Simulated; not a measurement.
# Cu(C2H4)Cl (C2H4ClCu): single points with varied inputs

How do the results and run time of Cu(C2H4)Cl (C2H4ClCu) respond when the settings are drawn wide?

Method: the settings change from run to run; program: unnamed code, Gaussian basis.

### Step 1. The relaxed structure

The structure was relaxed beforehand with PBE-D4/def2-SVP.

8 atoms, charge 0, spin multiplicity 1.

Atoms are counted from 1 here; the program's logs count them from 0.

Bond lengths: Cu1–C2 2.029 Å, Cu1–C3 2.029 Å, Cu1–Cl8 2.097 Å, C2–C3 1.390 Å, C2–H4 1.104 Å, C2–H5 1.104 Å, C3–H6 1.104 Å, C3–H7 1.104 Å. Angles: C2–Cu1–C3 40.0°, C2–Cu1–Cl8 160.0°, C3–Cu1–Cl8 159.9°, Cu1–C2–C3 70.0°, Cu1–C2–H4 106.2°, Cu1–C2–H5 106.2°, C3–C2–H4 121.2°, C3–C2–H5 121.2°, H4–C2–H5 116.1°, Cu1–C3–C2 70.0°, Cu1–C3–H6 106.2°, Cu1–C3–H7 106.2°, C2–C3–H6 121.2°, C2–C3–H7 121.2°, H6–C3–H7 116.1°.

### Step 2. PBE-QIDH/cc-pVDZ

Input file in.yaml:

```yaml
crystal:
  periodic: [false, false, false]
  atoms:
    - {symbol: Cu, position_ang: [-0.005821, 0.005405, -1.227389]}
    - {symbol: C, position_ang: [-0.392000, 0.569084, 0.683597]}
    - {symbol: C, position_ang: [0.397911, -0.574306, 0.674907]}
    - {symbol: H, position_ang: [0.054378, 1.571192, 0.805042]}
    - {symbol: H, position_ang: [-1.486937, 0.506347, 0.807677]}
    - {symbol: H, position_ang: [-0.047324, -1.577469, 0.791778]}
    - {symbol: H, position_ang: [1.493981, -0.512634, 0.789171]}
    - {symbol: Cl, position_ang: [-0.014187, 0.012371, -3.324773]}
basis:
  gaussian: {orbitals: cc-pVDZ}
hamiltonian: {xc: {name: PBE-QIDH}}
```

Launch:

```sh
$ dft run in.yaml --threads 4 --pin off --events-out ev --progress --plain --max-ram 3916MiB
```

Output:

```text
Functional definition: PBE-QIDH
  name "PBE-QIDH"
  cite "Brémond, Sancho-García, Pérez-Jiménez & Adamo, J. Chem. Phys. 141, 031101 (2014) doi:10.1063/1.4890314"
  cite "Perdew, Burke & Ernzerhof, Phys. Rev. Lett. 77, 3865 (1996) doi:10.1103/PhysRevLett.77.3865"
  parameter a = 3^(-1/3)
  parameter c = 1/3
  exchange = (1 - a)*pbe_x + a*exact_x
  correlation = (1 - c)*pbe_c + c*(mp2_os + mp2_ss)
1094 factors; integrals over basis functions are off by at most 1.1e-3 eV
mean field evaluation 1: about -59267.5428 eV, gradient 5.8e1 eV
mean field evaluation 2: about -59267.6556 eV, gradient 5.8e1 eV
mean field evaluation 4: about -59271.6544 eV, gradient 6.4e0 eV
mean field evaluation 8: about -59271.7783 eV, gradient 3.5e-1 eV
mean field evaluation 16: about -59271.7790 eV, gradient 4.9e-4 eV
mean field -59271.77896079 eV, -2178.1977009542 hartree, gradient 3.4e-6 eV, S^2 0.000000; 0 other end points of the search recorded, 0 dependent functions left out
12 core orbitals not correlated: weight in the atoms' cores, before any rotation towards them, 1.000 or more for the frozen orbitals, at most 0.000 for the correlated occupied ones
reference -59271.77897592 eV, -2178.1977015103 hartree; 19, 19 occupied and 78, 78 virtual orbitals, 1094 factors
second order -35.25722476 eV of doubles, -0.00000000 eV of singles
Total energy: -59283.53138417 eV, -2178.6295945476 hartree
```

It took 2.6 s on 4 threads of Arm Neoverse V2, shared host.

### Step 3. wB97/def2-SVP

Options: finite nuclei, the search for lower states set to off.

Changes to in.yaml since step 2:

```diff
@@ -12,3 +12,4 @@
 basis:
-  gaussian: {orbitals: cc-pVDZ}
-hamiltonian: {xc: {name: PBE-QIDH}}
+  gaussian: {orbitals: def2-SVP, nuclear_model: gaussian}
+hamiltonian: {xc: {name: wB97}}
+scf: {lower_state_search: off}
```

The command is unchanged.

Output (excerpt; [...] marks lines left out):

```text
Functional definition: wB97
  name "wB97"
  cite "Chai & Head-Gordon, J. Chem. Phys. 128, 084106 (2008) doi:10.1063/1.2834918"
  cite "Becke, J. Chem. Phys. 107, 8554 (1997) doi:10.1063/1.475007"
[...]
  # The coefficients of nought are those of the uniform gas.
[...]
      + integral(e_c_pw_opposite_spin*poly(b97_u_opposite, 1, cos1, cos2, cos3, cos4))
[...]
1127 factors; their error is unknown
295 factors; integrals over basis functions are off by at most 2.7e-5 eV
[...]
mean field -59295.35830172 eV, -2179.0642257507 hartree, gradient 3.9e-6 eV, S^2 0.000000; 0 other end points of the search recorded, 0 dependent functions left out
reference -59295.35828534 eV, -2179.0642251489 hartree; 31, 31 occupied and 66, 66 virtual orbitals, 1127 factors
Total energy: -59295.35828534 eV, -2179.0642251489 hartree
Checks for a lower state left out: stability, starts, cluster_reference, orbital_swaps, neighbouring_geometries, increment
```

Wall time 1.6 s (4 threads of Arm Neoverse V2, shared host).

### Step 4. PBE0/def2-TZVP

This run has coordinates scaled by 1.05.

Input file in.yaml:

```yaml
crystal:
  periodic: [false, false, false]
  atoms:
    - {symbol: Cu, position_ang: [-0.006112, 0.005675, -1.288759]}
    - {symbol: C, position_ang: [-0.411600, 0.597538, 0.717776]}
    - {symbol: C, position_ang: [0.417807, -0.603021, 0.708652]}
    - {symbol: H, position_ang: [0.057097, 1.649752, 0.845294]}
    - {symbol: H, position_ang: [-1.561284, 0.531664, 0.848061]}
    - {symbol: H, position_ang: [-0.049691, -1.656343, 0.831367]}
    - {symbol: H, position_ang: [1.568680, -0.538266, 0.828630]}
    - {symbol: Cl, position_ang: [-0.014897, 0.012989, -3.491011]}
basis:
  gaussian: {orbitals: def2-TZVP}
hamiltonian: {xc: {name: PBE0}}
scf: {omitted_lower_state_checks: [starts]}
```

The command is unchanged.

Output (excerpt; [...] marks lines left out):

```text
Functional definition: PBE0
  name "PBE0"
  cite "Adamo & Barone, J. Chem. Phys. 110, 6158 (1999) doi:10.1063/1.478522"
  cite "Perdew, Burke & Ernzerhof, Phys. Rev. Lett. 77, 3865 (1996) doi:10.1103/PhysRevLett.77.3865"
  parent pbe
[...]
1346 factors; their error is unknown
[...]
mean field -59291.39512713 eV, -2178.9185817709 hartree, gradient 4.4e-5 eV, S^2 0.000000; 0 other end points of the search recorded, 0 dependent functions left out
reference -59291.39515862 eV, -2178.9185829283 hartree; 31, 31 occupied and 137, 137 virtual orbitals, 1346 factors
Total energy: -59291.39515862 eV, -2178.9185829283 hartree
Checks for a lower state left out: starts
```

It took 1.9 s on 4 threads of Arm Neoverse V2, shared host.

### Step 5. B3LYP/6-31G

Set apart from the defaults: D3(BJ) with three-body dispersion, the search for lower states set to off.

Input file in.yaml:

```yaml
crystal:
  periodic: [false, false, false]
  atoms:
    - {symbol: Cu, position_ang: [-0.005821, 0.005405, -1.227389]}
    - {symbol: C, position_ang: [-0.392000, 0.569084, 0.683597]}
    - {symbol: C, position_ang: [0.397911, -0.574306, 0.674907]}
    - {symbol: H, position_ang: [0.054378, 1.571192, 0.805042]}
    - {symbol: H, position_ang: [-1.486937, 0.506347, 0.807677]}
    - {symbol: H, position_ang: [-0.047324, -1.577469, 0.791778]}
    - {symbol: H, position_ang: [1.493981, -0.512634, 0.789171]}
    - {symbol: Cl, position_ang: [-0.014187, 0.012371, -3.324773]}
basis:
  gaussian: {orbitals: 6-31G}
hamiltonian: {xc: {name: B3LYP}, dispersion: d3bjatm}
scf: {lower_state_search: off}
```

Same command.

Output (excerpt; [...] marks lines left out):

```text
Functional definition: B3LYP
  name "B3LYP"
  cite "Stephens, Devlin, Chabalowski & Frisch, J. Phys. Chem. 98, 11623 (1994) doi:10.1021/j100096a001"
  cite "Becke, Phys. Rev. A 38, 3098 (1988) doi:10.1103/PhysRevA.38.3098"
  cite "Lee, Yang & Parr, Phys. Rev. B 37, 785 (1988) doi:10.1103/PhysRevB.37.785"
  cite "Vosko, Wilk & Nusair, Can. J. Phys. 58, 1200 (1980) doi:10.1139/p80-159"
[...]
808 factors; integrals over basis functions are off by at most 2.1e-4 eV
[...]
mean field -59296.45038398 eV, -2179.1043590336 hartree, gradient 3.1e-6 eV, S^2 0.000000; 0 other end points of the search recorded, 0 dependent functions left out
reference -59296.45063868 eV, -2179.1043683938 hartree; 31, 31 occupied and 37, 37 virtual orbitals, 808 factors
Total energy: -59296.74242178 eV, -2179.1150912248 hartree
Checks for a lower state left out: stability, starts, cluster_reference, orbital_swaps, neighbouring_geometries, increment
```

Wall time 0.6 s (4 threads of Arm Neoverse V2, shared host).

### Step 6. The runs in one table

| level | charge | multiplicity | geometry | functions | energy (eV) | time |
| --- | --- | --- | --- | --- | --- | --- |
| PBE-QIDH/cc-pVDZ | 0 | 1 | relaxed | 109 | -59283.531 | 2.6 s |
| wB97/def2-SVP | 0 | 1 | relaxed | 97 | -59295.358 | 1.6 s |
| PBE0/def2-TZVP | 0 | 1 | scaled | 168 | -59291.395 | 1.9 s |
| B3LYP/6-31G | 0 | 1 | relaxed | 68 | -59296.742 | 0.6 s |

### Step 7. Results

```
                                         quantity                    value
                                             runs                        4
                                         quickest       B3LYP/6-31G, 0.6 s
                                          slowest  PBE-QIDH/cc-pVDZ, 2.6 s
spread of total energies, same state and geometry                  13.2 eV
```

What this shows: Run time spans a factor of 4, from B3LYP/6-31G to PBE-QIDH/cc-pVDZ. The jobs differ in tasks and options as well as level. The totals spread over 13 eV; they can't be compared across methods or bases.
